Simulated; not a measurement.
# BaTiO3: tests of the settings

The task, for BaTiO3: test the k-point mesh on the displaced cell.

Computed with an electronic-structure code (DFT r2SCAN, scalar-relativistic, plane waves, PAW, unless a step's input says otherwise).

1 further run of the same task is left out (set aside as unsound or not needed). Runs told in other sessions of the task aren't counted.

## 1. The starting structure

It takes space group Amm2 (No. 38, orthorhombic). The conventional cell has a = 3.984 Å, b = 5.674 Å, c = 5.692 Å, α = 90.00°, β = 90.00°, γ = 90.00°. Ba (site symmetry mm2) has 12 O at 2.80 to 2.89 Å in its first shell of neighbours. Ti (site symmetry mm2) is surrounded by 6 O at 1.95 to 2.07 Å. O (site symmetry mm2) is surrounded by 2 Ti at 1.99 Å and 4 Ba at 2.80 to 2.89 Å. O (site symmetry m) is surrounded by 2 Ti at 1.95 to 2.07 Å and 4 Ba at 2.82 to 2.84 Å.

Structure file:

```
CELL_PARAMETERS angstrom
3.98410 0.00000 0.00000
0.00000 2.83705 2.84580
0.00000 -2.83705 2.84580
ATOMIC_POSITIONS crystal
Ba 0.00000 0.00000 0.00000
Ti 0.50000 0.50790 0.50790
O 0.00000 0.49210 0.49210
O 0.50000 0.50251 0.99371
O 0.50000 0.99371 0.50251
```

The structure comes from the Crystallography Open Database; it is used as listed.

## 2. The base run, which the others are set against

File input.yaml:

```yaml
crystal:
  lattice:
    - [3.9841, 0.0, 0.0]
    - [0.0, 2.83705, 2.8458]
    - [0.0, -2.83705, 2.8458]
  atoms:
    - { symbol: Ba, position: [0.0, 0.0, 0.0] }
    - { symbol: Ti, position: [0.5, 0.5079, 0.5079] }
    - { symbol: O, position: [0.0, 0.4921, 0.4921] }
    - { symbol: O, position: [0.5, 0.50251, 0.99371] }
    - { symbol: O, position: [0.5, 0.99371, 0.50251] }
basis:
  ecutwfc: 500
kpoints:
  mp_grid: { grid: [8, 8, 8] }
hamiltonian:
  xc: r2scan
scf:
  occupations: { method: gaussian, width: 0.02 }
output:
  forces: true
  stress: true
  eigenvalues: true
  populations: true
```

Its results, from an earlier run: -2036.7590 eV/atom at zero smearing, pressure -1.31 GPa, largest force 0.221 eV/Å, gap on the mesh 2.20 eV, in 8 SCF cycles and 76 s.

The runs on the displaced cell use a copy made earlier, with the atoms moved and the axes strained (about 1 %) at random, so that forces and shear stress do not vanish.

## 3. K-point mesh on the displaced cell set to 1×1×1

File input.yaml:

```yaml
crystal:
  lattice:
    - [3.9730786883, 0.0106859545, 0.0013535112]
    - [0.0085761927, 2.8346791701, 2.7934729838]
    - [-0.0066425956, -2.8928981027, 2.8515129103]
  atoms:
    - { symbol: Ba, position: [0.0247989256, -0.0077689444, -0.0270272603] }
    - { symbol: Ti, position: [0.4832934448, 0.519782208, 0.496296047] }
    - { symbol: O, position: [0.0036277728, 0.4949966192, 0.5132536971] }
    - { symbol: O, position: [0.481663533, 0.511844549, 1.0055478374] }
    - { symbol: O, position: [0.4937571945, 1.0010923576, 0.4925253068] }
basis:
  ecutwfc: 500
kpoints:
  mp_grid: { grid: [1, 1, 1] }
hamiltonian:
  xc: r2scan
scf:
  occupations: { method: gaussian, width: 0.02 }
output:
  forces: true
  stress: true
  eigenvalues: true
```

Command:

```bash
$ dft run input.yaml --threads 1 --pin off --max-ram 2560MiB --backend cpu --events-out ev --progress --plain --runs-dir out
```

Log:

```text
Warning: RAYON_NUM_THREADS=1 ignored (pool sized by the plan → 1); use --threads N
Engine: dft, x86_64-unknown-linux-gnu
Pseudopotentials: kind: paw
Pseudopotential: Ba, paw, valence charge 10, recommended cutoff 500 eV (meta_gga), Ba.paw
Pseudopotential: Ti, paw, valence charge 12, recommended cutoff 500 eV (meta_gga), Ti.paw
Pseudopotential: O, paw, valence charge 6, recommended cutoff 500 eV (meta_gga), O.paw
Functional definition: r2SCAN
  parameter k0 = 0.174
  parameter k1 = 0.065
  parameter a1 = 4.9479
  exchange = r2scan_x(k0 = k0, k1 = k1, a1 = a1)
  correlation = r2scan_c
Crystal: 5 atoms, lattice volume = 64.222 Å³
Basis set: ecut = 500 eV, 1639 PW (Γ), exchange–correlation on 120×120×120 points (64 copies of the dense FFT grid, shifted against one another)
Bands: 25, of which v1, the nominal top of the filled ones, is band 20 counted from 1 (19 counted from 0)
Symmetry: 1 space group operations
Space group: P1 (ITA 1), of the structure as read, at distance tolerance 4.0e-5 Å
k-points: 1
Non-local potential: Ba, projectors of the file, l = 0: 3, l = 1: 2, l = 2: 2, l = 3: 2
Non-local potential: Ti, projectors of the file, l = 0: 3, l = 1: 2, l = 2: 3, l = 3: 1
Non-local potential: O, projectors of the file, l = 0: 2, l = 1: 2, l = 2: 1
PAW form: soft (Blöchl's): semilocal exchange-correlation on the pseudo side does not see the compensation charge
PAW frozen core: Ba, regenerated for the run's functional (the file was generated under x = pbe(κ = 0.804, μ = 0.2195149727645171), c = pbe(β = 0.06672455060314922))
PAW frozen core: Ti, regenerated for the run's functional (the file was generated under x = pbe(κ = 0.804, μ = 0.2195149727645171), c = pbe(β = 0.06672455060314922))
PAW frozen core: O, regenerated for the run's functional (the file was generated under x = pbe(κ = 0.804, μ = 0.2195149727645171), c = pbe(β = 0.06672455060314922))
PAW one-centre angular grid: Ba, 302 points (default); XC on 160 Gauss nodes
PAW one-centre angular grid: Ti, 590 points (default); XC on 160 Gauss nodes
PAW one-centre angular grid: O, 302 points (default); XC on 160 Gauss nodes
Initial density: superposition of atomic densities (neutral atoms: chi_scale 0, normalization atom), corrected by the library's trained network
Initial wavefunctions: pseudopotential atomic-orbital guess
Functional: x = r2scan, c = r2scan; τ floored in thin density (d = 2e-4 eV/Å³)
SCF iter   1: F=—  HF=-10169.982761 eV  |F-HF|=—  |Δ(HF+E_count)|=         —  Δρ=1.19e-1  dr2=1.07e1  dr2_τ=1.30e0  ethr=1.77e-3  ⟨swp⟩=7.0  Hψ=130  notcnv=0
preconditioner: auto → Resta (q_TF=auto, 2.521 Å⁻¹)  ε∞=6.6  [insulator: Δε(μ)=2.815 eV  Ē_g=11.033 eV  σ=0.020 eV  W_gap=1.00  n_scr=18 (ndim 8)  ℏωp=26.2 eV  f_vac=0.000  D(μ)=0.00/eV (n_scr^D=0)  ε∞_Penn≈6.6]
SCF iter   2: F=—  HF=-10169.923334 eV  |F-HF|=—  |Δ(HF+E_count)|=   5.94e-2  Δρ=3.09e-1  dr2=7.19e1  dr2_τ=5.16e0  ethr=1.77e-3  ⟨swp⟩=3.0  Hψ=61  notcnv=0  defer=1  recentre
SCF iter   3: F=—  HF=-10169.271492 eV  |F-HF|=—  |Δ(HF+E_count)|=   6.52e-1  Δρ=9.03e-2  dr2=6.78e0  dr2_τ=1.93e-1  ethr=1.77e-3  ⟨swp⟩=4.0  Hψ=58  notcnv=0  defer=1
SCF iter   4: F=—  HF=-10168.317334 eV  |F-HF|=—  |Δ(HF+E_count)|=   9.54e-1  Δρ=5.01e-2  dr2=2.23e0  dr2_τ=6.71e-2  ethr=1.77e-3  ⟨swp⟩=2.0  Hψ=46  notcnv=0  defer=1
SCF iter   5: F=—  HF=-10168.241364 eV  |F-HF|=—  |Δ(HF+E_count)|=   7.60e-2  Δρ=8.41e-2  dr2=5.03e0  dr2_τ=2.73e-1  ethr=1.77e-3  ⟨swp⟩=2.0  Hψ=47  notcnv=0  defer=1  recentre
SCF iter   6: F=—  HF=-10168.067307 eV  |F-HF|=—  |Δ(HF+E_count)|=   1.74e-1  Δρ=1.34e-2  dr2=8.95e-2  dr2_τ=1.64e-2  ethr=1.77e-3  ⟨swp⟩=2.0  Hψ=37  notcnv=0  defer=1
SCF iter   7: F=—  HF=-10168.185545 eV  |F-HF|=—  |Δ(HF+E_count)|=   1.18e-1  Δρ=6.18e-2  dr2=3.02e0  dr2_τ=1.31e-1  ethr=2.24e-4  ⟨swp⟩=3.0  Hψ=50  notcnv=0  defer=1  recentre
SCF iter   8: F=—  HF=-10168.067528 eV  |F-HF|=—  |Δ(HF+E_count)|=   1.18e-1  Δρ=6.99e-3  dr2=2.55e-2  dr2_τ=1.23e-3  ethr=2.24e-4  ⟨swp⟩=2.0  Hψ=47  notcnv=0  defer=1
SCF iter   9: F=—  HF=-10168.066085 eV  |F-HF|=—  |Δ(HF+E_count)|=   1.44e-3  Δρ=3.38e-3  dr2=3.89e-3  dr2_τ=2.29e-4  ethr=6.39e-5  ⟨swp⟩=2.0  Hψ=37  notcnv=0  defer=1
SCF iter  10: F=—  HF=-10168.070313 eV  |F-HF|=—  |Δ(HF+E_count)|=   4.23e-3  Δρ=9.89e-3  dr2=7.67e-2  dr2_τ=3.27e-3  ethr=9.71e-6  ⟨swp⟩=2.0  Hψ=47  notcnv=0  defer=1  recentre
SCF iter  11: F=—  HF=-10168.065847 eV  |F-HF|=—  |Δ(HF+E_count)|=   4.47e-3  Δρ=4.03e-4  dr2=4.98e-5  dr2_τ=3.96e-6  ethr=9.71e-6  ⟨swp⟩=2.0  Hψ=47  notcnv=0  defer=1
SCF iter  12: F=—  HF=-10168.065873 eV  |F-HF|=—  |Δ(HF+E_count)|=   2.64e-5  Δρ=9.20e-4  dr2=6.54e-4  dr2_τ=2.77e-5  ethr=1.25e-7  ⟨swp⟩=2.0  Hψ=44  notcnv=0  defer=1
SCF iter  13: F=—  HF=-10168.065832 eV  |F-HF|=—  |Δ(HF+E_count)|=   4.06e-5  Δρ=6.44e-5  dr2=2.98e-6  dr2_τ=1.00e-7  ethr=1.25e-7  ⟨swp⟩=2.0  Hψ=31  notcnv=0  defer=1
SCF iter  14: F=—  HF=-10168.065832 eV  |F-HF|=—  |Δ(HF+E_count)|=   4.27e-8  Δρ=2.86e-5  dr2=4.74e-7  dr2_τ=5.90e-8  ethr=7.45e-9  ⟨swp⟩=2.0  Hψ=39  notcnv=0  defer=1
SCF iter  15: F=—  HF=-10168.065832 eV  |F-HF|=—  |Δ(HF+E_count)|=   5.04e-8  Δρ=1.42e-5  dr2=1.42e-7  dr2_τ=8.65e-9  ethr=1.18e-9  ⟨swp⟩=2.0  Hψ=38  notcnv=0  defer=1
SCF iter  16: F=-10168.065832 eV  HF=-10168.065832 eV  |F-HF|=4.55e-9  |Δ(HF+E_count)|=   4.01e-9  Δρ=3.31e-6  dr2=7.44e-9  dr2_τ=7.06e-10  ethr=2.50e-10  ⟨swp⟩=9.0  Hψ=94  notcnv=0
SCF 1 converged in 16 iterations: F = -10168.065832 eV  dr2 = 7.44e-9
SCF converged after 16 iterations
Free energy (F): -10168.065832 eV
Harris-Foulkes:  -10168.065832 eV  (|F-HF|=4.55e-9)
Internal energy: -10168.065832 eV  (E = F + TS)
E sigma→0 (E₀):  -10168.065832 eV
Fermi energy:    11.039389 eV
--- Per-component energies (eV) ---
  E_band       = -149.208530
  E_kinetic    = 995.189214
  E_local      = -2127.416612  (includes V_loc(G=0)·N_el)
  E_nonlocal   = 202.494257
  E_hartree    = 835.456967
  E_xc         = -476.000389
  E_vxc        = -604.542772  (∫ρ·V_xc dr)
  E_paw        = -6787.590478  (= ΣΔE_a)
  E_vpaw       = -322.501362  (= ΣTr[D̂ρ^β])
  E_aug_tail   = 0.003274  (compensation charges beyond the density's cutoff)
  E_vtau       = 36.652465  (kinetic-family band-sum trace: ∫τ·v_τ [+ j·A + Jᵃ·Aᵃ] dr)
  E_ewald      = -2809.923201
  E_core_change = -0.278864  (= ΣΔE_core)
  E_smearing   = -0.000000  (= −TS)
  E_closure    = -0.000000  (closes the sum)
  Σ components = -10168.065832   (vs F -10168.065832, Δ=0.00e0)
--- Forces (eV/Å), atoms counted from 1 ---
  atom   1  Ba     1.09612659     1.23248231    -0.94496152
  atom   2  Ti   -10.87034125    17.39370925     4.49490869
  atom   3  O      6.58059159    -6.65788113     0.81636048
  atom   4  O      0.07980573    -5.61784893     1.80395039
  atom   5  O      3.11380402    -6.35083323    -6.17102014
  max |Σ_I F_I| component: 7.62e-4 eV/Å
--- Stress (GPa, compression-positive) ---
       45.035258       1.893539      -3.709695
        1.893538      41.004889       2.963205
       -3.709694       2.963207      48.678403
  P = ⅓ Tr σ = 44.9062 GPa (449.062 kbar)
--- Band table (eV) ---
  k-point 0: bands = ["-49.9779", "-25.1861", "-25.0078", "-24.9642", "-15.0958", "-7.1160", "-6.4991", "-6.1275", "0.0286", "0.1544", "0.1676", "8.0973", "8.2695", "8.3175", "9.4131", "9.5597", "9.6785", "10.3741", "10.5912", "10.7187", "11.3601", "11.4059", "11.7889", "13.4814", "13.8498"]
```

Run time: 14 s. Hardware: 1 thread of Intel Xeon at 2.50GHz (Skylake/Cascade Lake), shared host; peak memory 0.43 GiB.

This run gives -2033.6132 eV/atom at zero smearing, pressure 44.91 GPa, largest force 20.998 eV/Å and a gap of 0.64 eV on the mesh.

## 4. K-point mesh on the displaced cell: 2×2×2

input.yaml: that of step 3 with these lines changed.

```diff
@@ -14,3 +14,3 @@
 kpoints:
-  mp_grid: { grid: [1, 1, 1] }
+  mp_grid: { grid: [2, 2, 2] }
 hamiltonian:
```

Command:

```bash
$ dft run input.yaml --threads 1 --pin off --max-ram 2560MiB --backend cpu --events-out ev --progress --plain --runs-dir out
```

Log:

```text
Warning: RAYON_NUM_THREADS=1 ignored (pool sized by the plan → 1); use --threads N
[... 11 set-up lines as earlier in the session ...]
Crystal: 5 atoms, lattice volume = 64.222 Å³
Basis set: ecut = 500 eV, 1639 PW (Γ), exchange–correlation on 120×120×120 points (64 copies of the dense FFT grid, shifted against one another)
Bands: 25, of which v1, the nominal top of the filled ones, is band 20 counted from 1 (19 counted from 0)
[... 2 set-up lines as earlier in the session ...]
k-points: 8
[... 13 set-up lines as earlier in the session ...]
SCF iter   1: F=—  HF=-10182.973426 eV  |F-HF|=—  |Δ(HF+E_count)|=         —  Δρ=3.16e-2  dr2=8.08e-1  dr2_τ=3.05e-1  ethr=1.77e-3  ⟨swp⟩=7.4  Hψ=1055  notcnv=0
preconditioner: auto → Resta (q_TF=auto, 2.521 Å⁻¹)  ε∞=5.2  [insulator: Δε(μ)=2.727 eV  Ē_g=12.866 eV  σ=0.020 eV  W_gap=1.00  n_scr=18 (ndim 8)  ℏωp=26.2 eV  f_vac=0.000  D(μ)=0.00/eV (n_scr^D=0)  ε∞_Penn≈5.2]
SCF iter   2: F=—  HF=-10182.998860 eV  |F-HF|=—  |Δ(HF+E_count)|=   2.54e-2  Δρ=1.49e-2  dr2=8.10e-2  dr2_τ=4.07e-2  ethr=1.77e-3  ⟨swp⟩=3.6  Hψ=437  notcnv=0  defer=8
SCF iter   3: F=—  HF=-10182.988704 eV  |F-HF|=—  |Δ(HF+E_count)|=   1.02e-2  Δρ=4.60e-3  dr2=8.75e-3  dr2_τ=6.63e-4  ethr=2.02e-4  ⟨swp⟩=2.1  Hψ=310  notcnv=0  defer=8
SCF iter   4: F=—  HF=-10182.988428 eV  |F-HF|=—  |Δ(HF+E_count)|=   2.76e-4  Δρ=1.97e-3  dr2=1.94e-3  dr2_τ=2.57e-4  ethr=2.19e-5  ⟨swp⟩=2.2  Hψ=329  notcnv=0  defer=8
SCF iter   5: F=—  HF=-10182.988173 eV  |F-HF|=—  |Δ(HF+E_count)|=   2.56e-4  Δρ=5.37e-4  dr2=1.49e-4  dr2_τ=1.57e-5  ethr=4.85e-6  ⟨swp⟩=2.0  Hψ=315  notcnv=0  defer=8
SCF iter   6: F=—  HF=-10182.988160 eV  |F-HF|=—  |Δ(HF+E_count)|=   1.23e-5  Δρ=1.24e-4  dr2=8.84e-6  dr2_τ=1.33e-6  ethr=3.72e-7  ⟨swp⟩=2.0  Hψ=289  notcnv=0  defer=8
SCF iter   7: F=—  HF=-10182.988166 eV  |F-HF|=—  |Δ(HF+E_count)|=   5.34e-6  Δρ=3.67e-5  dr2=7.58e-7  dr2_τ=4.14e-8  ethr=2.21e-8  ⟨swp⟩=2.0  Hψ=299  notcnv=0  defer=8
SCF iter   8: F=—  HF=-10182.988166 eV  |F-HF|=—  |Δ(HF+E_count)|=   2.61e-7  Δρ=1.22e-5  dr2=1.07e-7  dr2_τ=7.93e-9  ethr=2.50e-10  ⟨swp⟩=10.1  Hψ=1011  notcnv=0
SCF iter   9: F=-10182.988166 eV  HF=-10182.988166 eV  |F-HF|=1.26e-8  |Δ(HF+E_count)|=   1.05e-8  Δρ=4.85e-6  dr2=1.51e-8  dr2_τ=1.09e-9  ethr=2.50e-10  ⟨swp⟩=4.0  Hψ=614  notcnv=0
SCF 1 converged in 9 iterations: F = -10182.988166 eV  dr2 = 1.51e-8
SCF converged after 9 iterations
Free energy (F): -10182.988166 eV
Harris-Foulkes:  -10182.988166 eV  (|F-HF|=1.26e-8)
Internal energy: -10182.988166 eV  (E = F + TS)
E sigma→0 (E₀):  -10182.988166 eV
Fermi energy:    10.994152 eV
--- Per-component energies (eV) ---
  E_band       = -175.388072
  E_kinetic    = 975.166501
  E_local      = -2112.056487  (includes V_loc(G=0)·N_el)
  E_nonlocal   = 199.341214
  E_hartree    = 825.211560
  E_xc         = -475.465741
  E_vxc        = -604.339897  (∫ρ·V_xc dr)
  E_paw        = -6784.986245  (= ΣΔE_a)
  E_vpaw       = -320.641342  (= ΣTr[D̂ρ^β])
  E_aug_tail   = 0.003097  (compensation charges beyond the density's cutoff)
  E_vtau       = 36.716661  (kinetic-family band-sum trace: ∫τ·v_τ [+ j·A + Jᵃ·Aᵃ] dr)
  E_ewald      = -2809.923201
  E_core_change = -0.278864  (= ΣΔE_core)
  E_smearing   = -0.000000  (= −TS)
  E_closure    = 0.000000  (closes the sum)
  Σ components = -10182.988166   (vs F -10182.988166, Δ=0.00e0)
--- Forces (eV/Å), atoms counted from 1 ---
  atom   1  Ba    -0.99042167    -0.02778203     0.96490113
  atom   2  Ti    -0.46869186     1.58217642    -0.17962914
  atom   3  O      0.31035789    -0.32643627    -0.16808529
  atom   4  O      0.60067108    -0.50824573    -0.09600210
  atom   5  O      0.54814142    -0.71965887    -0.52105441
  max |Σ_I F_I| component: 1.30e-4 eV/Å
--- Stress (GPa, compression-positive) ---
        3.722036      -1.029805      -1.282854
       -1.029804       0.082050       2.228365
       -1.282853       2.228365       4.957569
  P = ⅓ Tr σ = 2.9206 GPa (29.206 kbar)
--- Band table (eV; the first three rows and the last of 8) ---
  k-point 0: bands = ["-49.1320", "-24.2801", "-24.2708", "-24.2494", "-15.2877", "-7.8229", "-7.2565", "-7.0999", "-0.1261", "-0.0459", "-0.0044", "7.6097", "7.6405", "7.7348", "8.6997", "8.8168", "8.8621", "9.7026", "9.7830", "9.9004", "11.9595", "12.0190", "12.2523", "14.0078", "14.2543"]
  k-point 1: bands = ["-49.1313", "-24.3073", "-24.2738", "-24.2604", "-15.1648", "-8.1191", "-7.2278", "-6.7652", "0.0892", "0.1390", "0.3403", "6.0813", "7.1947", "7.2454", "7.7166", "8.0385", "8.3880", "8.6938", "9.1926", "9.2161", "12.2666", "13.5374", "13.5732", "14.2458", "16.1222"]
  k-point 2: bands = ["-49.1311", "-24.3298", "-24.2698", "-24.2541", "-15.1431", "-8.0443", "-7.1149", "-6.8959", "0.0446", "0.1389", "0.3568", "5.7975", "7.1695", "7.2737", "7.7835", "8.0070", "8.2578", "8.4781", "9.2576", "9.3070", "12.1458", "13.7172", "13.7761", "14.0739", "16.2651"]
  k-point 7: bands = ["-49.1294", "-24.3305", "-24.3215", "-24.2921", "-14.9932", "-7.0286", "-6.9802", "-6.8671", "-0.8100", "-0.7484", "-0.7287", "5.4467", "5.9403", "6.1595", "7.4793", "7.6694", "7.7548", "9.9760", "9.9799", "10.0289", "14.2751", "14.3368", "14.3877", "17.3705", "17.4484"]
```

It took 10 s on 1 thread of Intel Xeon at 2.50GHz (Skylake/Cascade Lake), shared host; peak memory 0.46 GiB.

Result: -2036.5976 eV/atom at zero smearing, pressure 2.92 GPa, largest force 1.660 eV/Å and a gap of 1.93 eV on the mesh.

(Part 1 of 2 ends here.)
